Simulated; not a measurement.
**Al₂O₃: a line through an energy map**

Aim: follow the energy of Al₂O₃ (Cmc2_1, No. 36; 10 atoms in the cell) along one coordinate, equal normal strain along x and y, with the other held at engineering shear strain xy = −22.5 %.

Method: DFT PBEsol, scalar-relativistic, plane waves, PAW.

7 further runs of the same task are left out: 7 set aside as unsound or not needed.

## Step 1: The system as given

It takes space group Cmc2_1 (No. 36, orthorhombic). Conventional cell: a = 9.708 Å, b = 5.530 Å, c = 4.941 Å, α = 90.00°, β = 90.00°, γ = 90.00°. Around Al (site symmetry 1) lie 4 O at 1.69 to 1.81 Å. O (site symmetry m) is surrounded by 2 Al at 1.69 Å. O (site symmetry 1) is surrounded by 3 Al at 1.79 to 1.81 Å.

Coordinates:

```
CELL_PARAMETERS angstrom
4.85415 -2.76495 0.00000
4.85415 2.76495 0.00000
0.00000 0.00000 4.94087
ATOMIC_POSITIONS crystal
Al 0.99265 0.67174 0.93120
Al 0.32826 0.00735 0.93120
Al 0.67174 0.99265 0.43120
Al 0.00735 0.32826 0.43120
O 0.78117 0.21883 0.49135
O 0.89844 0.65882 0.58700
O 0.34118 0.10156 0.58700
O 0.65882 0.89844 0.08700
O 0.10156 0.34118 0.08700
O 0.21883 0.78117 0.99135
```

It goes back to an entry of the Materials Project, which need not be the stable form.

It is the result of an earlier relaxation at this level (volume 13.26 Å³/atom; gap on the mesh: 4.17 eV).

## Step 2: What is varied

The energy is mapped over two homogeneous strains (x along [1 0 0], y along [0 1 0], z along [0 0 1] of the conventional cell).

First coordinate, engineering shear strain xy: 9 values from −30.0 %. Second coordinate, equal normal strain along x and y: 9 values from −15.00 %.

Nothing else is relaxed (fractional coordinates fixed). Energies count from the relaxed crystal. Points are written as (first, second).

## Step 3: Point (−22.5 %, −15.00 %)

Contents of input.yaml:

```yaml
crystal:
  lattice:
    - [4.4370806472, -2.8962992955, 0.0]
    - [3.8149667856, 1.804116547, 0.0]
    - [0.0, 0.0, 4.9408654884]
  atoms:
    - { symbol: Al, position: [0.9926472161, 0.6717424886, 0.9311962135] }
    - { symbol: Al, position: [0.3282575114, 0.0073527839, 0.9311962135] }
    - { symbol: Al, position: [0.6717424886, 0.9926472161, 0.4311962135] }
    - { symbol: Al, position: [0.0073527839, 0.3282575114, 0.4311962135] }
    - { symbol: O, position: [0.7811670664, 0.2188329336, 0.4913481659] }
    - { symbol: O, position: [0.8984411295, 0.6588190404, 0.5869997035] }
    - { symbol: O, position: [0.3411809596, 0.1015588705, 0.5869997035] }
    - { symbol: O, position: [0.6588190404, 0.8984411295, 0.0869997035] }
    - { symbol: O, position: [0.1015588705, 0.3411809596, 0.0869997035] }
    - { symbol: O, position: [0.2188329336, 0.7811670664, 0.9913481659] }
basis:
  ecutwfc: 520.0
kpoints:
  mp_grid: { grid: [6, 6, 6] }
hamiltonian:
  xc: pbesol
  pseudopotentials: { kind: paw, paw: { folder: soft_1 } }
scf:
  occupations: { method: gaussian, width: 0.05 }
output:
  forces: true
  stress: true
  eigenvalues: true
```

The run is started by

```sh
$ dft run input.yaml --threads 4 --pin off --max-ram 8192MiB --backend cpu --events-out ev --progress --plain --runs-dir out
```

Standard output, cut to the lines that bear on the results:

```text
Warning: <dir> the record states the generating functional pbe (its physics header spells it `PBE`), which answers neither for hamiltonian.xc's functional nor for the pbesol family's — results may be inconsistent (PPs are generated against a specific XC)
[...]
Warning: RAYON_NUM_THREADS=4 ignored (pool sized by the plan → 4); use --threads N
[...]
Pseudopotentials: kind: paw
Pseudopotential: Al, paw, valence charge 3, recommended cutoff 420 eV (normal), <dir>
Pseudopotential: O, paw, valence charge 6, recommended cutoff 420 eV (normal), <dir>
Functional definition: PBEsol
[...]
Crystal: 10 atoms, lattice volume = 94.145 Å³
Basis set: ecut = 520 eV, 2521 PW (Γ), exchange–correlation on 80×64×80 points (8 copies of the dense FFT grid, shifted against one another)
Bands: 34, of which v1, the nominal top of the filled ones, is band 24 counted from 1 (23 counted from 0)
Symmetry: 2 space group operations
Space group: P21 (ITA 4), of the structure as read, at distance tolerance 4.5e-5 Å
k-points: 80 of 216 (time reversal used)
[...]
SCF iter   1: F=—  HF=-5472.797791 eV  |F-HF|=—  |Δ(HF+E_count)|=         —  Δρ=2.02e-1  dr2=3.32e1  ethr=3.10e-3  ⟨swp⟩=6.5  Hψ=13441  notcnv=0  defer=29
[...]
SCF iter   9: F=-5460.867595 eV  HF=-5460.867595 eV  |F-HF|=1.68e-7  |Δ(HF+E_count)|=   4.84e-6  Δρ=9.56e-6  dr2=7.53e-8  ethr=2.08e-10  ⟨swp⟩=9.9  Hψ=16144  notcnv=0
[...]
SCF converged after 9 iterations
Free energy (F): -5460.867595 eV
[...]
E sigma→0 (E₀):  -5460.867595 eV
Fermi energy:    8.492427 eV
[...]
--- Forces (eV/Å), atoms counted from 1 ---
  atom   1  Al     3.46643441    11.82195144    -9.57853215
  atom   2  Al    15.32976718    -7.97350245    -7.82472380
  atom   3  Al   -15.32976718     7.97350245    -7.82472380
  atom   4  Al    -3.46643441   -11.82195144    -9.57853215
  atom   5  O     12.98256059     4.49146753     3.86311792
  atom   6  O      6.23404105     1.84158501    13.05267959
  atom   7  O     -0.06411193    -1.78837445     0.48742698
  atom   8  O      0.06411193     1.78837445     0.48742698
[...]
--- Stress (GPa, compression-positive) ---
      181.753104      43.737361      -0.000000
       43.737384     122.421074      -0.000000
       -0.000000      -0.000000      48.713026
  P = ⅓ Tr σ = 117.6291 GPa (1176.291 kbar)
--- Band table (eV; the first three rows and the last of 80) ---
[...]
```

Run time: 2.7 s. Hardware: 4 threads of AMD EPYC 9R45 (Zen 5), shared host; peak memory 0.62 GiB.

That is 1670 meV/atom from the zero.

## Step 4: Changed: n_extra_bands 16, preconditioner kerker_dos, ecutwfc left out

Edit input.yaml of step 3 so:

```diff
@@ -16,4 +16,2 @@
     - { symbol: O, position: [0.2188329336, 0.7811670664, 0.9913481659] }
-basis:
-  ecutwfc: 520.0
 kpoints:
@@ -25,5 +23,7 @@
   occupations: { method: gaussian, width: 0.05 }
+  n_extra_bands: 16
+  mixing: { preconditioner: kerker_dos }
 output:
   forces: true
+  eigenvalues: true
   stress: true
-  eigenvalues: true
```

The run is started by

```sh
$ dft run input.yaml --threads 4 --pin off --max-ram 8192MiB --backend cpu --events-out ev --progress --plain --runs-dir out
```

Standard output, cut to the lines that bear on the results:

```text
Warning: <dir> the record states the generating functional pbe (its physics header spells it `PBE`), which answers neither for hamiltonian.xc's functional nor for the pbesol family's — results may be inconsistent (PPs are generated against a specific XC)
[...]
Warning: RAYON_NUM_THREADS=4 ignored (pool sized by the plan → 4); use --threads N
scf.n_extra_bands = 16 over 24 filled bands (N_el = 48.0): the run solves 40 bands
[...]
Pseudopotentials: kind: paw
Pseudopotential: Al, paw, valence charge 3, recommended cutoff 420 eV (normal), <dir>
Pseudopotential: O, paw, valence charge 6, recommended cutoff 420 eV (normal), <dir>
Functional definition: PBEsol
[...]
Crystal: 10 atoms, lattice volume = 94.145 Å³
Basis set: ecut = 420 eV, 1833 PW (Γ), exchange–correlation on 72×60×72 points (8 copies of the dense FFT grid, shifted against one another)
Bands: 40, of which v1, the nominal top of the filled ones, is band 24 counted from 1 (23 counted from 0)
Symmetry: 2 space group operations
[...]
SCF iter   9: F=-5460.849249 eV  HF=-5460.849249 eV  |F-HF|=3.86e-8  |Δ(HF+E_count)|=   2.25e-7  Δρ=8.17e-6  dr2=3.47e-8  ethr=2.08e-10  ⟨swp⟩=13.2  Hψ=20040  notcnv=0
[...]
SCF converged after 9 iterations
Free energy (F): -5460.849249 eV
[...]
E sigma→0 (E₀):  -5460.849249 eV
Fermi energy:    8.492106 eV
[...]
--- Forces (eV/Å), atoms counted from 1 ---
  atom   1  Al     3.46785749    11.82346227    -9.57957592
  atom   2  Al    15.33250414    -7.97429329    -7.82550752
  atom   3  Al   -15.33250414     7.97429329    -7.82550752
  atom   4  Al    -3.46785749   -11.82346227    -9.57957592
  atom   5  O     12.98600837     4.49189333     3.86394017
  atom   6  O      6.23462577     1.84203411    13.05364049
  atom   7  O     -0.06400366    -1.78822734     0.48751291
  atom   8  O      0.06400366     1.78822734     0.48751291
[...]
--- Stress (GPa, compression-positive) ---
      181.770350      43.743308      -0.000000
       43.743326     122.426670      -0.000000
       -0.000000      -0.000000      48.720908
  P = ⅓ Tr σ = 117.6393 GPa (1176.393 kbar)
--- Band table (eV; the first three rows and the last of 80) ---
[...]
```

It took 2.4 s on 4 threads of AMD EPYC 9R45 (Zen 5), shared host; peak memory 0.54 GiB.

| run | ending | energy change | pressure (GPa) | gap (eV) | force (eV/Å) | cycles | time |
| --- | --- | --- | --- | --- | --- | --- | --- |
| step 3 | converged | 0 | 117.6 | 4.88 | 18.97 | 9 | 2.7 s |
| variant | converged | +1.8 meV/atom | 117.6 | 4.88 | 18.97 | 9 | 2.4 s |

Changing the band count, mixing and cutoff moves the energy by +1.8 meV/atom.

## Step 5: Point (−22.5 %, −7.50 %)

Edit input.yaml of step 3 so:

```diff
@@ -2,4 +2,4 @@
   lattice:
-    - [4.4370806472, -2.8962992955, 0.0]
-    - [3.8149667856, 1.804116547, 0.0]
+    - [4.8011415633, -3.1036705827, 0.0]
+    - [4.1790277018, 2.0114878342, 0.0]
     - [0.0, 0.0, 4.9408654884]
```

The run is started by

```sh
$ dft run input.yaml --threads 4 --pin off --max-ram 8192MiB --backend cpu --events-out ev --progress --plain --runs-dir out
```

Standard output, cut to the lines that bear on the results:

```text
[...]
SCF converged after 10 iterations
Free energy (F): -5472.100436 eV
[...]
E sigma→0 (E₀):  -5472.100436 eV
Fermi energy:    6.360221 eV
[...]
--- Forces (eV/Å), atoms counted from 1 ---
  atom   1  Al     3.51151636     6.44798411    -3.93588406
  atom   2  Al     6.66460194    -4.67525098    -2.79668581
  atom   3  Al    -6.66460194     4.67525098    -2.79668581
  atom   4  Al    -3.51151636    -6.44798411    -3.93588406
  atom   5  O      6.92355527     1.53845333     1.20850880
  atom   6  O      3.20072636     1.25940032     6.03379416
  atom   7  O      0.29970719    -0.67957772    -0.50976194
  atom   8  O     -0.29970719     0.67957772    -0.50976194
[...]
--- Stress (GPa, compression-positive) ---
       63.894537      30.121629       0.000000
       30.121637      45.500768       0.000000
        0.000000       0.000000      17.178964
  P = ⅓ Tr σ = 42.1914 GPa (421.914 kbar)
--- Band table (eV; the first three rows and the last of 80) ---
[...]
```

It took 3.5 s on 4 threads of AMD EPYC 9R45 (Zen 5), shared host; peak memory 0.66 GiB.

Energy on the map's scale: 547 meV/atom.

## Step 6: Point (−22.5 %, −3.75 %)

Edit input.yaml of step 5 so:

```diff
@@ -2,4 +2,4 @@
   lattice:
-    - [4.8011415633, -3.1036705827, 0.0]
-    - [4.1790277018, 2.0114878342, 0.0]
+    - [4.9831720214, -3.2073562262, 0.0]
+    - [4.3610581599, 2.1151734778, 0.0]
     - [0.0, 0.0, 4.9408654884]
@@ -29 +29,5 @@
   eigenvalues: true
+  write_density: true
+  write_potential: true
+  elf: true
+  volumetric_format: npy
```

The run is started by

```sh
$ dft run input.yaml --threads 4 --pin off --max-ram 8192MiB --backend cpu --events-out ev --progress --plain --runs-dir out
```

Standard output, cut to the lines that bear on the results:

```text
[...]
SCF converged after 10 iterations
Free energy (F): -5474.596089 eV
[...]
E sigma→0 (E₀):  -5474.596089 eV
Fermi energy:    5.458124 eV
[...]
--- Forces (eV/Å), atoms counted from 1 ---
  atom   1  Al     3.33796697     4.62509904    -2.25982529
  atom   2  Al     3.99160758    -3.50664243    -1.39837946
  atom   3  Al    -3.99160758     3.50664243    -1.39837946
  atom   4  Al    -3.33796697    -4.62509904    -2.25982529
  atom   5  O      4.99263655     0.60374430     0.46517721
  atom   6  O      2.15622584     1.01477652     3.88817332
  atom   7  O      0.37842009    -0.34737404    -0.69514532
  atom   8  O     -0.37842009     0.34737404    -0.69514532
[...]
--- Stress (GPa, compression-positive) ---
       29.241448      24.814422       0.000000
       24.814434      22.358446       0.000000
        0.000000       0.000000       8.178335
  P = ⅓ Tr σ = 19.9261 GPa (199.261 kbar)
--- Band table (eV; the first three rows and the last of 80) ---
[...]
```

Wall time 4 s (4 threads of AMD EPYC 9R45 (Zen 5), shared host); peak memory 0.69 GiB.

Density in a lattice plane of the grid's cell (edges 5.93 and 4.94 Å, at 0.328 of the third edge), which holds Al and O.

Ten even steps from '0' (0.01 e/Å³) to '9' (7.27 e/Å³):
```
001110000000000000000000
000000000000000000000000
000000000000000000000000
000000000000000000000000
000000000000000000000000
000000000000000000000000
000000000000000012221000
000000000000000124431000
000000000000000013321000
000000000000000001110000
000000000000000000000000
001100000000000000000000
123321000000000000000000
158952000000000000000000
159962000000000000000000
124431000000000000000000
```
Columns run along the first of these edges and rows up along the second, over one cell in 24 and 16 even steps from the bottom left corner. Atoms in the plane (fractional): Al at (0.01, 0.43), O at (0.10, 0.09).

ELF in the same plane.

Ten even steps from '0' (0.00) to '9' (0.84):
```
789987420000000000000025
345542100000000000000001
011111110000000000000000
000012332100000133321000
101124565310002567764210
111246776420025789987421
001256776520037999999630
000246665410147999999730
100023443210157999999720
000011111000146899999620
245532100000024677776310
899986310000001234432114
999999730000000011100137
986589851000000000000158
985589851000000000000258
999899741000000000000157
```
Columns run along the first of these edges and rows up along the second, over one cell in 24 and 16 even steps from the bottom left corner. Atoms in the plane (fractional): Al at (0.01, 0.43), O at (0.10, 0.09).

Both are smooth fields of the valence electrons: close to the nuclei they are not physical.

Maxima of ELF outside the ion cores: 0.86 in the shell around O, 0.7 Å from O; 0.86 on the O–Al line, 0.7 Å from O.

On the map this point reads 297 meV/atom.

## Step 7: Grid point (−22.5 %, 0.00 %)

Edit input.yaml of step 6 so:

```diff
@@ -2,4 +2,4 @@
   lattice:
-    - [4.9831720214, -3.2073562262, 0.0]
-    - [4.3610581599, 2.1151734778, 0.0]
+    - [5.1652024795, -3.3110418698, 0.0]
+    - [4.5430886179, 2.2188591214, 0.0]
     - [0.0, 0.0, 4.9408654884]
@@ -29,5 +29 @@
   eigenvalues: true
-  write_density: true
-  write_potential: true
-  elf: true
-  volumetric_format: npy
```

The run is started by

```sh
$ dft run input.yaml --threads 4 --pin off --max-ram 8192MiB --backend cpu --events-out ev --progress --plain --runs-dir out
```

Standard output, cut to the lines that bear on the results:

```text
[...]
SCF converged after 10 iterations
Free energy (F): -5475.663552 eV
[...]
E sigma→0 (E₀):  -5475.663552 eV
Fermi energy:    4.650612 eV
[...]
--- Forces (eV/Å), atoms counted from 1 ---
  atom   1  Al     3.09644825     3.21572190    -1.10840780
  atom   2  Al     2.04544175    -2.57148153    -0.48975321
  atom   3  Al    -2.04544175     2.57148153    -0.48975321
  atom   4  Al    -3.09644825    -3.21572190    -1.10840780
  atom   5  O      3.53420320    -0.07643942    -0.03431973
  atom   6  O      1.35359324     0.78917669     2.37226494
  atom   7  O      0.40795157    -0.11828767    -0.73978297
  atom   8  O     -0.40795157     0.11828767    -0.73978297
[...]
--- Stress (GPa, compression-positive) ---
        4.905612      20.339783       0.000000
       20.339797       5.934137       0.000000
        0.000000       0.000000       1.833205
  P = ⅓ Tr σ = 4.2243 GPa (42.243 kbar)
--- Band table (eV; the first three rows and the last of 80) ---
[...]
```

Run time: 3.2 s. Hardware: 4 threads of AMD EPYC 9R45 (Zen 5), shared host; peak memory 0.72 GiB.

On the map this point reads 191 meV/atom.

## Step 8: Grid point (−22.5 %, 3.75 %)

Edit input.yaml of step 7 so:

```diff
@@ -2,4 +2,4 @@
   lattice:
-    - [5.1652024795, -3.3110418698, 0.0]
-    - [4.5430886179, 2.2188591214, 0.0]
+    - [5.3472329375, -3.4147275134, 0.0]
+    - [4.725119076, 2.322544765, 0.0]
     - [0.0, 0.0, 4.9408654884]
@@ -29 +29,5 @@
   eigenvalues: true
+  write_density: true
+  write_potential: true
+  elf: true
+  volumetric_format: npy
```

The run is started by

```sh
$ dft run input.yaml --threads 4 --pin off --max-ram 8192MiB --backend cpu --events-out ev --progress --plain --runs-dir out
```

Standard output, cut to the lines that bear on the results:

```text
[...]
SCF converged after 10 iterations
Free energy (F): -5475.657231 eV
[...]
E sigma→0 (E₀):  -5475.657231 eV
Fermi energy:    3.905328 eV
[...]
--- Forces (eV/Å), atoms counted from 1 ---
  atom   1  Al     2.81870773     2.13571622    -0.35426660
  atom   2  Al     0.64586885    -1.82316874     0.05776398
  atom   3  Al    -0.64586885     1.82316874     0.05776398
  atom   4  Al    -2.81870773    -2.13571622    -0.35426660
  atom   5  O      2.43193782    -0.55891218    -0.35834225
  atom   6  O      0.75107186     0.57977040     1.33651317
  atom   7  O      0.39914644     0.03142980    -0.68166505
  atom   8  O     -0.39914644    -0.03142980    -0.68166505
[...]
--- Stress (GPa, compression-positive) ---
      -11.916589      16.591102      -0.000000
       16.591117      -5.504855       0.000000
       -0.000000       0.000000      -2.678067
  P = ⅓ Tr σ = -6.6998 GPa (-66.998 kbar)
--- Band table (eV; the first three rows and the last of 80) ---
[...]
```

It took 4.5 s on 4 threads of AMD EPYC 9R45 (Zen 5), shared host; peak memory 0.75 GiB.

Density in a lattice plane of the grid's cell (edges 6.34 and 4.94 Å, at 0.328 of the third edge), which holds Al and O.

Ten even steps from '0' (0.00 e/Å³) to '9' (7.32 e/Å³):
```
001110000000000000000000
000000000000000000000000
000000000000000000000000
000000000000000000000000
000000000000000000000000
000000000000000000000000
000000000000000012210000
000000000000000013321000
000000000000000012321000
000000000000000001100000
000000000000000000000000
001100000000000000000000
123421000000000000000000
148951000000000000000000
159952000000000000000000
024421000000000000000000
```
Columns run along the first of these edges and rows up along the second, over one cell in 24 and 16 even steps from the bottom left corner. Atoms in the plane (fractional): Al at (0.01, 0.43), O at (0.10, 0.09).

ELF in the same plane.

Ten even steps from '0' (0.00) to '9' (0.84):
```
789886410000000000000025
345542100000000000000001
011110000000000001100000
000011222100000234431000
001124554210002567764210
011235665310014789986421
001346776410036899998630
000245554310147999999830
200022332100147999999820
000111000000136789998720
246642000000013577776410
899986310000001244442114
999998630000000011110037
996589841000000000000148
985489841000000000000148
999899731000000000000147
```
Columns run along the first of these edges and rows up along the second, over one cell in 24 and 16 even steps from the bottom left corner. Atoms in the plane (fractional): Al at (0.01, 0.43), O at (0.10, 0.09).

Both are smooth fields of the valence electrons: close to the nuclei they are not physical.

The highest ELF values outside the cores: 0.86 on the O–Al line, 0.7 Å from O; 0.86 in the shell around O, 0.7 Å from O; 0.85 beside O, off the lines to its neighbours, 0.7 Å from O.

That is 191 meV/atom from the zero.

## Step 9: Point (−22.5 %, 7.50 %)

Edit input.yaml of step 8 so:

```diff
@@ -2,4 +2,4 @@
   lattice:
-    - [5.3472329375, -3.4147275134, 0.0]
-    - [4.725119076, 2.322544765, 0.0]
+    - [5.5292633956, -3.518413157, 0.0]
+    - [4.9071495341, 2.4262304085, 0.0]
     - [0.0, 0.0, 4.9408654884]
@@ -29,5 +29 @@
   eigenvalues: true
-  write_density: true
-  write_potential: true
-  elf: true
-  volumetric_format: npy
```

The run is started by

```sh
$ dft run input.yaml --threads 4 --pin off --max-ram 8192MiB --backend cpu --events-out ev --progress --plain --runs-dir out
```

Standard output, cut to the lines that bear on the results:

```text
Warning: <dir> the record states the generating functional pbe (its physics header spells it `PBE`), which answers neither for hamiltonian.xc's functional nor for the pbesol family's — results may be inconsistent (PPs are generated against a specific XC)
[...]
Warning: RAYON_NUM_THREADS=4 ignored (pool sized by the plan → 4); use --threads N
[...]
Pseudopotentials: kind: paw
Pseudopotential: Al, paw, valence charge 3, recommended cutoff 420 eV (normal), <dir>
Pseudopotential: O, paw, valence charge 6, recommended cutoff 420 eV (normal), <dir>
Functional definition: PBEsol
[...]
Crystal: 10 atoms, lattice volume = 151.589 Å³
Basis set: ecut = 520 eV, 4077 PW (Γ), exchange–correlation on 100×90×80 points (8 copies of the dense FFT grid, shifted against one another)
Bands: 34, of which v1, the nominal top of the filled ones, is band 24 counted from 1 (23 counted from 0)
Symmetry: 2 space group operations
Space group: P21 (ITA 4), of the structure as read, at distance tolerance 5.3e-5 Å
k-points: 80 of 216 (time reversal used)
[...]
SCF iter  10: F=-5474.854847 eV  HF=-5474.854847 eV  |F-HF|=3.89e-8  |Δ(HF+E_count)|=   9.34e-7  Δρ=2.54e-6  dr2=1.77e-8  ethr=2.08e-10  ⟨swp⟩=11.5  Hψ=13062  notcnv=0
[...]
SCF converged after 10 iterations
Free energy (F): -5474.854847 eV
[...]
E sigma→0 (E₀):  -5474.854847 eV
Fermi energy:    3.212091 eV
[...]
--- Forces (eV/Å), atoms counted from 1 ---
  atom   1  Al     2.52636697     1.31931626     0.10156380
  atom   2  Al    -0.33877201    -1.22395241     0.34134103
  atom   3  Al     0.33877201     1.22395241     0.34134103
  atom   4  Al    -2.52636697    -1.31931626     0.10156380
  atom   5  O      1.60262634    -0.88722971    -0.55610603
  atom   6  O      0.31355292     0.38599727     0.66383635
  atom   7  O      0.36070478     0.11962070    -0.55063335
  atom   8  O     -0.36070478    -0.11962070    -0.55063335
[...]
--- Stress (GPa, compression-positive) ---
      -23.245420      13.469874       0.000000
       13.469887     -13.238623      -0.000000
        0.000000      -0.000000      -5.910913
  P = ⅓ Tr σ = -14.1317 GPa (-141.317 kbar)
--- Band table (eV; the first three rows and the last of 80) ---
[...]
```

Run time: 3.8 s. Hardware: 4 threads of AMD EPYC 9R45 (Zen 5), shared host; peak memory 0.79 GiB.

Energy on the map's scale: 271 meV/atom.

(Part 1 of 2 ends here.)
